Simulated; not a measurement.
# Ta: stress in a strained cell

Ta is deformed so: zz strain of -2 %. What stress and forces result, by LAPW, PAW and all-electron datasets made for the crystal?

Computed with an electronic-structure code (DFT PBEsol, scalar-relativistic, unless a step's input says otherwise).

### Step 1. The structure to begin with

Symmetry: Fm-3m, No. 225, cubic system. The conventional cell has a = 4.220 Å, b = 4.220 Å, c = 4.220 Å, α = 90.00°, β = 90.00°, γ = 90.00°. Ta (site symmetry m-3m) is surrounded by 12 Ta at 2.98 Å.

As a file:

```cif
data_structure
_symmetry_space_group_name_H-M 'P 1'
_symmetry_Int_Tables_number 1
_cell_length_a 2.9840
_cell_length_b 2.9840
_cell_length_c 2.9840
_cell_angle_alpha 60.000
_cell_angle_beta 60.000
_cell_angle_gamma 60.000
_cell_volume 18.79
loop_
_atom_site_label
_atom_site_type_symbol
_atom_site_fract_x
_atom_site_fract_y
_atom_site_fract_z
_atom_site_occupancy
Ta1 Ta 0.00000 0.00000 0.00000 1
```

### Step 2. After the deformation

Space group Fm-3m before, I4/mmm after.

### Step 3. All-electron LAPW

input.yaml

```yaml
crystal:
  lattice:
    - [0.0, 2.11, 2.0678]
    - [2.11, 0.0, 2.0678]
    - [2.11, 2.11, 0.0]
  atoms:
    - { symbol: Ta, position: [0.0, 0.0, 0.0] }
kpoints:
  mp_grid: { grid: [17, 17, 17] }
  band_path:
    path:
      - [0.0, 0.0, 0.0]
      - [0.0, 0.5, 0.5]
      - [0.25, 0.75, 0.5]
      - [0.0, 0.5, 0.0]
      - [0.0, 0.0, 0.0]
      - [0.5, 0.5, 0.0]
      - [0.3801541025, 0.6198458975, 0.0]
      - [-0.3801541025, 0.3801541025, 0.0]
      - [0.0, 0.0, 0.0]
    npoints: 5
scf:
  occupations: { method: fermi_dirac, width: 0.05 }
hamiltonian:
  xc: pbesol
  pseudopotentials: { kind: all_electron, lapw: { basis_error: 0.001 } }
output:
  forces: true
  stress: true
  eigenvalues: true
```

Run with:

```
$ dft run input.yaml --threads 1 --pin off --max-ram 3072MiB --backend cpu --events-out ev --progress --plain --runs-dir out
```

Log (excerpt; [...] marks lines left out):

```text
LAPW: plane waves up to 7.944 Å⁻¹, error target 1.0e-3 eV per atom; small_component_spin mean_spin; Ta in spheres of 1.477 Å, 37 of its electrons in bands, Dirac shells []
[...]
Pseudopotentials: kind: all_electron
Pseudopotential: Ta, LAPW, valence charge 37, Koelling and Harmon's equation, gaussian nucleus
Functional definition: PBEsol
[...]
Crystal: 1 atoms, lattice volume = 18.412 Å³
Basis set: ecut = 240.41276061565026 eV, 169 PW (Γ), FFT grids on a1, a2, −a2+a3, exchange–correlation at level 2
Bands: 23, of which v1, the nominal top of the filled ones, is band 19 counted from 1 (18 counted from 0)
Symmetry: 16 space group operations
Space group: I4/mmm (ITA 139), of the structure as read, at distance tolerance 2.6e-5 Å
k-points: 405 of 4913
[...]
SCF iter   1: F=—  HF=-424443.292534 eV  |F-HF|=—  |Δ(HF+E_count)|=         —  Δρ=2.75e-2  dr2=8.22e-2  ethr=2.21e-4  ⟨swp⟩=3.0  Hψ=58995  notcnv=0
[...]
the basis was enlarged: its passes take 269.4 KiB over the memory plan, 1 of 1 planned eigensolver slots
[...]
SCF iter   8: F=-424443.118077 eV  HF=-424443.118077 eV  |F-HF|=3.10e-8  |Δ(HF+E_count)|=   3.44e-7  Δρ=1.99e-5  dr2=6.96e-8  ethr=4.19e-9  ⟨swp⟩=2.0  Hψ=27437  notcnv=0
[...]
NSCF: frozen V_eff on 41 k-points
SCF converged after 8 iterations
Free energy (F): -424443.118077 eV
[...]
E sigma→0 (E₀):  -424443.113368 eV
Entropy (-TS):   -0.009418 eV (-9.418 meV/atom)
Fermi energy:    24.416324 eV
[...]
--- Forces (eV/Å), atoms counted from 1 ---
  atom   1  Ta     0.00000000     0.00000000     0.00000000
[...]
--- Stress (GPa, compression-positive) ---
       -1.362184       0.000000       0.000000
        0.000000      -1.362184       0.000000
        0.000000       0.000000      -4.343574
  P = ⅓ Tr σ = -2.3560 GPa (-23.560 kbar)
--- Band table (eV; the first three rows and the last of 405) ---
  k-point 0: bands = ["-191.7830", "-191.7767", "-191.7599", "-191.7599", "-191.7596", "-43.0854", "-9.0614", "-9.0614", "-9.0612", "5.1373", "5.1388", "5.1388", "5.1391", "5.2022", "5.2022", "5.2072", "16.2108", "24.7575", "24.7575", "25.0200", "27.7235", "28.0943", "36.6264"]
[...]
```

It took 33 s on 1 thread of Intel Xeon Platinum 8488C (Sapphire Rapids), shared host; peak memory 0.63 GiB.

In short: pressure -2.36 GPa; no gap.

### Step 4. Frozen-core PAW

input.yaml

```yaml
crystal:
  lattice:
    - [0.0, 2.11, 2.0678]
    - [2.11, 0.0, 2.0678]
    - [2.11, 2.11, 0.0]
  atoms:
    - { symbol: Ta, position: [0.0, 0.0, 0.0] }
kpoints:
  mp_grid: { grid: [17, 17, 17] }
scf:
  occupations: { method: fermi_dirac, width: 0.05 }
hamiltonian:
  xc: pbesol
  pseudopotentials: { kind: paw }
output:
  forces: true
  stress: true
  eigenvalues: true
  efg: { contact_densities: true }
```

Run with:

```
$ dft run input.yaml --threads 1 --pin off --max-ram 3072MiB --backend cpu --events-out ev --progress --plain --runs-dir out
```

Log (excerpt; [...] marks lines left out):

```text
Ta: output.efg is read without spin–orbit coupling, which moves field gradients at and beside such atoms by some per cent and up to a factor of two; PAW files take it under magnetization.noncollinear and magnetization.spin_orbit
[...]
Pseudopotentials: kind: paw
Pseudopotential: Ta, paw, valence charge 13, recommended cutoff 420 eV (normal)
[... 1 set-up line as earlier in the session ...]
[...]
Crystal: 1 atoms, lattice volume = 18.412 Å³
Basis set: ecut = 420 eV, 339 PW (Γ), exchange–correlation on 40×40×40 points (8 copies of the dense FFT grid, shifted against one another)
Bands: 11, of which v1, the nominal top of the filled ones, is band 7 counted from 1 (6 counted from 0)
[... 2 set-up lines as earlier in the session ...]
k-points: 405 of 4913
[...]
SCF converged after 6 iterations
Free energy (F): -9806.240320 eV
[...]
E sigma→0 (E₀):  -9806.235619 eV
Entropy (-TS):   -0.009401 eV (-9.401 meV/atom)
Fermi energy:    18.384709 eV
[...]
--- Forces (eV/Å), atoms counted from 1 ---
  atom   1  Ta    -0.00000000     0.00000000     0.00000000
[...]
--- Stress (GPa, compression-positive) ---
       -1.347773       0.000000       0.000000
        0.000000      -1.347773       0.000000
        0.000000       0.000000      -4.301531
  P = ⅓ Tr σ = -2.3324 GPa (-23.324 kbar)
--- PAW observables at the nuclei: V_zz in 10²¹ V/m², potentials from the cell's mean, atoms counted from 1 ---
  atom   1  Ta V_zz =    +2.581279   η = 0.0000   by run symmetry: allowed
            electrostatic potential = -14500.973345 V   contact ρ = 8144267.382719 e/Å³
--- Band table (eV; the first three rows and the last of 405) ---
  k-point 0: bands = ["-49.1036", "-15.0799", "-15.0798", "-15.0798", "10.1808", "18.7295", "18.7295", "18.9922", "21.6971", "22.0676", "30.6198"]
[...]
```

Wall time 4.2 s (1 thread of Intel Xeon Platinum 8488C (Sapphire Rapids), shared host); peak memory 0.46 GiB.

Read from it: pressure -2.33 GPa; no gap; Vzz Ta 2.58 (η = 0.00) (10²¹ V/m²).

### Step 5. All-electron PAW on datasets made for the crystal

input.yaml: that of step 4 with these lines changed.

```diff
@@ -13,3 +13,3 @@
   xc: pbesol
-  pseudopotentials: { kind: paw }
+  pseudopotentials: { kind: all_electron, datasets: crystal }
 output:
```

Run with:

```
$ dft run input.yaml --threads 1 --pin off --max-ram 3072MiB --backend cpu --events-out ev --progress --plain --runs-dir out
```

Log (excerpt; [...] marks lines left out):

```text
[...]
Ta: output.efg is read without spin–orbit coupling, which moves field gradients at and beside such atoms by some per cent and up to a factor of two; PAW files take it under magnetization.noncollinear and magnetization.spin_orbit
[...]
[... 1 set-up line as earlier in the session ...]
Pseudopotential: Ta, paw, valence charge 27, recommended cutoff 240 eV (normal), Koelling and Harmon's equation, gaussian nucleus
[... 1 set-up line as earlier in the session ...]
[...]
Crystal: 1 atoms, lattice volume = 18.412 Å³
Basis set: ecut = 240 eV, 169 PW (Γ), exchange–correlation on 30×30×32 points (8 copies of the dense FFT grid, shifted against one another)
Bands: 11, of which v1, the nominal top of the filled ones, is band 7 counted from 1 (6 counted from 0)
[... 2 set-up lines as earlier in the session ...]
k-points: 405 of 4913
[...]
Fermi energy:    24.416299 eV
[...]
  The terms above E_closure are by the made datasets' own strengths, without shells solved beside the bands.
--- Forces (eV/Å), atoms counted from 1 ---
  atom   1  Ta     0.00000000     0.00000000     0.00000000
[...]
--- Stress (GPa, compression-positive) ---
       -1.364189       0.000000       0.000000
        0.000000      -1.364189       0.000000
        0.000000       0.000000      -4.344558
  P = ⅓ Tr σ = -2.3576 GPa (-23.576 kbar)
  It holds what live shells' own plane waves past their cutoff add
--- PAW observables at the nuclei: V_zz in 10²¹ V/m², potentials from the cell's mean, atoms counted from 1 ---
  atom   1  Ta V_zz =    +2.478997   η = 0.0000   by run symmetry: allowed
            electrostatic potential = -14498.152951 V   contact ρ = 8140289.015428 e/Å³
--- Band table (eV; the first three rows and the last of 405) ---
  k-point 0: bands = ["-43.0854", "-9.0615", "-9.0615", "-9.0612", "16.2109", "24.7575", "24.7575", "25.0199", "27.7236"]
[...]
```

Wall time 27 s (1 thread of Intel Xeon Platinum 8488C (Sapphire Rapids), shared host); peak memory 0.87 GiB.

Read from it: pressure -2.36 GPa; no gap; Vzz Ta 2.48 (η = 0.00) (10²¹ V/m²).

### Step 6. Side by side

Stress (GPa, compression positive):

| method | xx | yy | zz | yz | xz | xy |
| --- | --- | --- | --- | --- | --- | --- |
| LAPW | -1.36 | -1.36 | -4.34 | 0.00 | 0.00 | 0.00 |
| PAW | -1.35 | -1.35 | -4.30 | 0.00 | 0.00 | 0.00 |
| crystal datasets | -1.36 | -1.36 | -4.34 | 0.00 | 0.00 | 0.00 |

| method | pressure (GPa) | Vzz Ta (10²¹ V/m²) | SCF cycles, all passes |
| --- | --- | --- | --- |
| LAPW | -2.36 | – | 8 |
| PAW | -2.33 | 2.58 | 6 |
| crystal datasets | -2.36 | 2.48 | 7 |

### Step 7. Outcome

| quantity | value |
| --- | --- |
| pressure | LAPW -2.36, PAW -2.33, crystal datasets -2.36 GPa |
| largest shear or deviatoric stress (LAPW) | 1.99 GPa |

The largest part of the stress beyond the pressure is 1.99 GPa in size, in the zz component. No run of the undeformed cell stands beside it, so the pressure holds what the given cell had before the change. PAW: stress within 0.04 GPa of LAPW. Crystal datasets: stress within 0.01 GPa of LAPW. Spin-orbit coupling is left out, though the cell holds Ta; in elements this heavy it can shift bands and gaps by tenths of an eV.
